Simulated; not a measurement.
# ZrH2 (singlet): trial inputs and their diagnosis at scale of all distances = 1.528

3 inputs are run for ZrH2 (singlet) as typed; the log has to tell whether the result can be used and what must change.

Computed with an electronic-structure code, Gaussian basis. Level: the settings change from run to run.

15 further runs of the same task are left out: 4 for a known fault of the program, 10 that didn't finish, 1 set aside as unsound or not needed.

**1. The geometry**

The geometry derives from a PBE0/def2-TZVP stationary point (not a proven minimum). All distances are scaled together. No spin-orbit coupling is included. Elements past krypton take def2 core potentials.

3 atoms, charge 0, spin multiplicity 1.

Atoms are counted from 1 here; the program's logs count them from 0.

No contacts short enough for the rule that draws bonds.

**2. Input 1**

Contents of in.yaml:

```yaml
crystal:
  periodic: [false, false, false]
  atoms:
    - {symbol: Zr, position_ang: [0.000000, 0.000000, 0.000000]}
    - {symbol: H, position_ang: [0.000000, 0.000000, -2.947206]}
    - {symbol: H, position_ang: [0.000000, 0.000000, 2.947206]}
basis:
  gaussian: {orbitals: def2-SVP}
correlation: {method: sc_nevpt2, electrons: outside_noble_gas, active_space: {window: {electrons: 40, orbitals: 30}}}
accuracy: high
```

The run is started by

```console
dft run in.yaml --threads 1 --pin off --events-out ev --progress --plain --max-ram 2393MiB
```

Standard output:

```text
Functional definition: HF
  name "HF"
  cite "Fock, Z. Phys. 61, 126 (1930) doi:10.1007/BF01340294"
  parent pbe
  exchange = exact_x
  correlation = 0
813 factors; integrals over basis functions are off by at most 2.6e-9 eV
mean field evaluation 1: about -1282.1455 eV, gradient 2.5e1 eV
mean field evaluation 2: about -1282.1481 eV, gradient 2.5e1 eV
mean field evaluation 4: about -1288.7237 eV, gradient 5.2e0 eV
mean field evaluation 8: about -1289.4022 eV, gradient 3.1e-1 eV
mean field evaluation 16: about -1265.6699 eV, gradient 4.0e1 eV
mean field evaluation 32: about -1289.8195 eV, gradient 4.1e-2 eV
mean field evaluation 64: about -1289.4035 eV, gradient 5.7e-4 eV
mean field evaluation 96: about -1288.7697 eV, gradient 9.9e-1 eV
mean field evaluation 128: about -1288.7471 eV, gradient 3.0e-2 eV
mean field evaluation 160: about -1288.7393 eV, gradient 8.3e-1 eV
mean field -1289.81487890 eV, -47.3998225318 hartree, gradient 2.8e-8 eV, S^2 0.000000; 14 other end points of the search recorded, 0 dependent functions left out; unrestricted orbitals would lower it
reference -1289.81487890 eV, -47.3998225318 hartree; 7, 7 occupied and 34, 34 virtual orbitals, 813 factors
Error: 40 electrons in 30 orbitals form no window around the highest filled level of the reference
```

It took 0.81 s on 1 thread of Arm Neoverse V2, shared host.

Diagnosis: The run stopped with an error. The active window can't be built from these electrons and orbitals. Cure: choose counts that fit the spin, the electrons and the basis.

**3. Input 2**

Contents of in.yaml:

```yaml
crystal:
  periodic: [false, false, false]
  atoms:
    - {symbol: Zr, position_ang: [0.000000, 0.000000, 0.000000]}
    - {symbol: H, position_ang: [0.000000, 0.000000, -2.947206]}
    - {symbol: H, position_ang: [0.000000, 0.000000, 2.947206]}
basis:
  gaussian: {orbitals: def2-SVP}
correlation: {active_space: {window: {electrons: 2, orbitals: 2}, states: [{multiplicity: 1, irrep: 12, weights: [1]}]}}
accuracy: high
```

Launched as before.

Standard output:

```text
Functional definition: HF
  name "HF"
  cite "Fock, Z. Phys. 61, 126 (1930) doi:10.1007/BF01340294"
  parent pbe
  exchange = exact_x
  correlation = 0
813 factors; integrals over basis functions are off by at most 2.6e-9 eV
mean field evaluation 1: about -1282.1455 eV, gradient 2.5e1 eV
mean field evaluation 2: about -1282.1481 eV, gradient 2.5e1 eV
mean field evaluation 4: about -1288.7237 eV, gradient 5.2e0 eV
mean field evaluation 8: about -1289.4022 eV, gradient 3.1e-1 eV
mean field evaluation 16: about -1265.6699 eV, gradient 4.0e1 eV
mean field evaluation 32: about -1289.8195 eV, gradient 4.1e-2 eV
mean field evaluation 64: about -1289.4035 eV, gradient 5.7e-4 eV
mean field evaluation 96: about -1288.7697 eV, gradient 9.9e-1 eV
mean field evaluation 128: about -1288.7471 eV, gradient 3.0e-2 eV
mean field evaluation 160: about -1288.7393 eV, gradient 8.3e-1 eV
mean field -1289.81487890 eV, -47.3998225318 hartree, gradient 2.8e-8 eV, S^2 0.000000; 14 other end points of the search recorded, 0 dependent functions left out
reference -1289.81487890 eV, -47.3998225318 hartree; 7, 7 occupied and 34, 34 virtual orbitals, 813 factors
Error: the irrep 12 is not accepted for these orbitals, which take Ag, B3u, B2u, B1g, B1u, B2g, B3g, Au, or 1 to 8
```

It took 0.81 s on 1 thread of Arm Neoverse V2, shared host.

Diagnosis: The run stopped with an error. The symmetry label isn't in the molecule's group. Fix: name an irrep that the log lists.

**4. Input 3**

Contents of in.yaml:

```yaml
crystal:
  periodic: [false, false, false]
  atoms:
    - {symbol: Zr, position_ang: [0.000000, 0.000000, 0.000000]}
    - {symbol: H, position_ang: [0.000000, 0.000000, -2.947206]}
    - {symbol: H, position_ang: [0.000000, 0.000000, 2.947206]}
basis:
  gaussian: {orbitals: def2-SVP}
magnetization: {spin_polarized: true, initial_magnetization: 8}
correlation: {method: bccd_t, electrons: valence}
```

The command is unchanged.

Standard output:

```text
Functional definition: HF
  name "HF"
  cite "Fock, Z. Phys. 61, 126 (1930) doi:10.1007/BF01340294"
  parent pbe
  exchange = exact_x
  correlation = 0
432 factors; integrals over basis functions are off by at most 2.3e-4 eV
mean field evaluation 1: about -1259.4897 eV, gradient 2.0e1 eV
mean field evaluation 2: about -1259.5803 eV, gradient 2.0e1 eV
mean field evaluation 4: about -1262.9384 eV, gradient 1.6e0 eV
mean field evaluation 8: about -1262.9942 eV, gradient 1.0e-1 eV
mean field evaluation 16: about -1262.9963 eV, gradient 6.2e-3 eV
mean field evaluation 32: about -1262.5751 eV, gradient 6.5e0 eV
mean field evaluation 64: about -1264.4437 eV, gradient 1.9e-1 eV
mean field evaluation 96: about -1264.2412 eV, gradient 1.5e-4 eV
mean field evaluation 128: about -1264.4447 eV, gradient 2.4e-6 eV
mean field evaluation 160: about -1264.2292 eV, gradient 6.1e-1 eV
mean field evaluation 192: about -1264.1660 eV, gradient 1.6e-1 eV
mean field evaluation 224: about -1263.6135 eV, gradient 3.9e0 eV
mean field evaluation 256: about -1263.0502 eV, gradient 9.0e-1 eV
mean field evaluation 288: about -1263.0485 eV, gradient 1.4e-6 eV
mean field evaluation 320: about -1263.0905 eV, gradient 5.8e-4 eV
mean field evaluation 352: about -1264.2412 eV, gradient 1.7e-3 eV
mean field evaluation 384: about -1264.1725 eV, gradient 1.1e-1 eV
mean field evaluation 416: about -1264.4442 eV, gradient 2.1e-1 eV
mean field evaluation 448: about -1262.5705 eV, gradient 3.8e-1 eV
mean field evaluation 480: about -1262.5778 eV, gradient 1.6e-2 eV
mean field evaluation 512: about -1262.8797 eV, gradient 5.3e-2 eV
mean field evaluation 544: about -1262.0847 eV, gradient 2.3e-4 eV
mean field evaluation 576: about -1262.5594 eV, gradient 7.0e-4 eV
mean field evaluation 608: about -1261.8250 eV, gradient 1.3e0 eV
mean field evaluation 640: about -1262.2610 eV, gradient 2.7e-1 eV
mean field evaluation 672: about -1262.7671 eV, gradient 1.4e0 eV
mean field evaluation 704: about -1264.2410 eV, gradient 7.9e-2 eV
mean field evaluation 736: about -1264.1581 eV, gradient 1.3e-2 eV
mean field evaluation 768: about -1262.2794 eV, gradient 2.7e-1 eV
mean field evaluation 800: about -1263.0485 eV, gradient 1.3e-2 eV
mean field evaluation 832: about -1263.0738 eV, gradient 4.2e0 eV
mean field evaluation 864: about -1261.8578 eV, gradient 1.1e-2 eV
mean field evaluation 896: about -1261.8578 eV, gradient 1.0e-2 eV
mean field evaluation 928: about -1261.8198 eV, gradient 2.0e-4 eV
mean field evaluation 960: about -1261.6464 eV, gradient 2.6e0 eV
mean field evaluation 992: about -1264.2412 eV, gradient 3.0e-4 eV
mean field evaluation 1024: about -1263.0697 eV, gradient 1.9e-1 eV
mean field evaluation 1056: about -1262.4813 eV, gradient 1.1e0 eV
mean field evaluation 1088: about -1264.2441 eV, gradient 1.3e0 eV
mean field evaluation 1120: about -1262.2673 eV, gradient 3.1e-1 eV
mean field evaluation 1152: about -1262.2467 eV, gradient 2.3e-2 eV
mean field evaluation 1184: about -1262.8790 eV, gradient 1.9e-1 eV
mean field evaluation 1216: about -1262.0884 eV, gradient 1.6e-1 eV
mean field evaluation 1248: about -1262.5341 eV, gradient 1.1e0 eV
mean field evaluation 1280: about -1262.5594 eV, gradient 8.5e-4 eV
mean field evaluation 1312: about -1262.2787 eV, gradient 1.2e-1 eV
mean field evaluation 1344: about -1262.2289 eV, gradient 3.0e-1 eV
mean field evaluation 1376: about -1260.6436 eV, gradient 2.4e-2 eV
mean field evaluation 1408: about -1260.9644 eV, gradient 1.0e-3 eV
mean field evaluation 1440: about -1262.2722 eV, gradient 2.4e-4 eV
mean field -1264.44469752 eV, -46.4674855624 hartree, gradient 1.1e-6 eV, S^2 20.004171; 41 other end points of the search recorded, 0 dependent functions left out
determinant -1264.44469752 eV, -46.4674855624 hartree, with singles and doubles -1268.52140847 eV, -46.6173019267 hartree
determinant -1264.24116469 eV, -46.4600058690 hartree, with singles and doubles -1268.29994713 eV, -46.6091633724 hartree
determinant -1264.15807787 eV, -46.4569524847 hartree, with singles and doubles -1268.22724922 eV, -46.6064917735 hartree
determinant -1263.09051992 eV, -46.4177204537 hartree, with singles and doubles -1267.45355516 eV, -46.5780590412 hartree
determinant -1263.04848468 eV, -46.4161756868 hartree, with singles and doubles -1267.39733981 eV, -46.5759931652 hartree
determinant -1263.03697704 eV, -46.4157527888 hartree, with singles and doubles -1267.37723394 eV, -46.5752542882 hartree
determinant -1262.99632762 eV, -46.4142589503 hartree, with singles and doubles -1267.15276723 eV, -46.5670052889 hartree
determinant -1262.87968413 eV, -46.4099723811 hartree, with singles and doubles -1267.01395068 eV, -46.5619038747 hartree
determinant -1262.63849099 eV, -46.4011086968 hartree, with singles and doubles -1266.45788873 eV, -46.5414689747 hartree
determinant -1262.57780965 eV, -46.3988786987 hartree, with singles and doubles -1266.39126526 eV, -46.5390206074 hartree
determinant -1262.55942741 eV, -46.3982031639 hartree, with singles and doubles -1266.32175504 eV, -46.5364661538 hartree
determinant -1262.38803670 eV, -46.3919046713 hartree, with singles and doubles -1266.52723305 eV, -46.5440173317 hartree
determinant -1262.31942615 eV, -46.3893832802 hartree, with singles and doubles -1266.11530266 eV, -46.5288791689 hartree
determinant -1262.27215371 eV, -46.3876460499 hartree, with singles and doubles -1266.03349087 eV, -46.5258726411 hartree
determinant -1262.24679930 eV, -46.3867142926 hartree, with singles and doubles -1266.00229011 eV, -46.5247260342 hartree
determinant -1262.12862864 eV, -46.3823716012 hartree, with singles and doubles -1265.86464017 eV, -46.5196674924 hartree
determinant -1262.12433545 eV, -46.3822138293 hartree, with singles and doubles -1265.92981608 eV, -46.5220626630 hartree
determinant -1262.08471433 eV, -46.3807577800 hartree, with singles and doubles -1265.81390827 eV, -46.5178031296 hartree
determinant -1262.08159624 eV, -46.3806431922 hartree, with singles and doubles -1265.85886165 eV, -46.5194551355 hartree
determinant -1261.90331894 eV, -46.3740916222 hartree, with singles and doubles -1265.64061037 eV, -46.5114345492 hartree
determinant -1261.85784795 eV, -46.3724205941 hartree, with singles and doubles -1265.63626976 eV, -46.5112750347 hartree
determinant -1261.81977147 eV, -46.3710213093 hartree, with singles and doubles -1265.58361526 eV, -46.5093400175 hartree
determinant -1261.76587400 eV, -46.3690406139 hartree, with singles and doubles -1265.48955523 eV, -46.5058833751 hartree
determinant -1261.68749074 eV, -46.3661600821 hartree, with singles and doubles -1265.48526456 eV, -46.5057256958 hartree
determinant -1264.44469752 eV, -46.4674855624 hartree, with singles and doubles -1268.55372665 eV, -46.6184895976 hartree
determinant -1264.24116469 eV, -46.4600058690 hartree, with singles and doubles -1268.33346873 eV, -46.6103952687 hartree
determinant -1264.15807787 eV, -46.4569524847 hartree, with singles and doubles -1268.26079271 eV, -46.6077244742 hartree
reference -1264.44469752 eV, -46.4674855624 hartree; 11, 3 occupied and 30, 38 virtual orbitals, 432 factors
second order -3.63099094 eV of doubles, -0.00000000 eV of singles
cycle   1  -4.09954345 eV  change    9.5e-3 eV  update   5.0e-3
cycle   2  -4.09911704 eV  change    4.3e-4 eV  update   7.7e-4
cycle   3  -4.09967302 eV  change   -5.6e-4 eV  update   4.9e-4
cycle   4  -4.10006757 eV  change   -3.9e-4 eV  update   3.0e-4
cycle   5  -4.10085085 eV  change   -7.8e-4 eV  update   2.3e-4
cycle   6  -4.10137784 eV  change   -5.3e-4 eV  update   1.2e-4
cycle   7  -4.10145942 eV  change   -8.2e-5 eV  update   4.2e-5
cycle   8  -4.10148555 eV  change   -2.6e-5 eV  update   2.5e-5
cycle   9  -4.10149971 eV  change   -1.4e-5 eV  update   1.5e-5
cycle  10  -4.10150441 eV  change   -4.7e-6 eV  update   5.8e-6
perturbative correction -0.18710160 eV, -0.0068758571 hartree
Total energy: -1268.73330354 eV, -46.6250889266 hartree
```

Wall time 11 s (1 thread of Arm Neoverse V2, shared host).

What is wrong: The run converged, which proves nothing about the input. Far too many unpaired electrons are asked for. Its energy belongs to the state of multiplicity 9, not to the singlet that was meant. To mend it, set initial_magnetization to that of the wanted state.

**5. How the runs ended**

```
input                    level                ended                                                               cause    time
    1   NEVPT2(40,30)/def2-SVP  stopped by an error  the active window can't be built from these electrons and orbitals  0.81 s
    2     CASSCF(2,2)/def2-SVP  stopped by an error                    the symmetry label isn't in the molecule's group  0.81 s
    3  BCCD(T) on UHF/def2-SVP            converged                       far too many unpaired electrons are asked for    11 s
```

2 stopped by an error, 1 converged. The input that converges on a wrong geometry or spin is the dangerous one: no error points at it, so geometry and ⟨S²⟩ have to be checked.
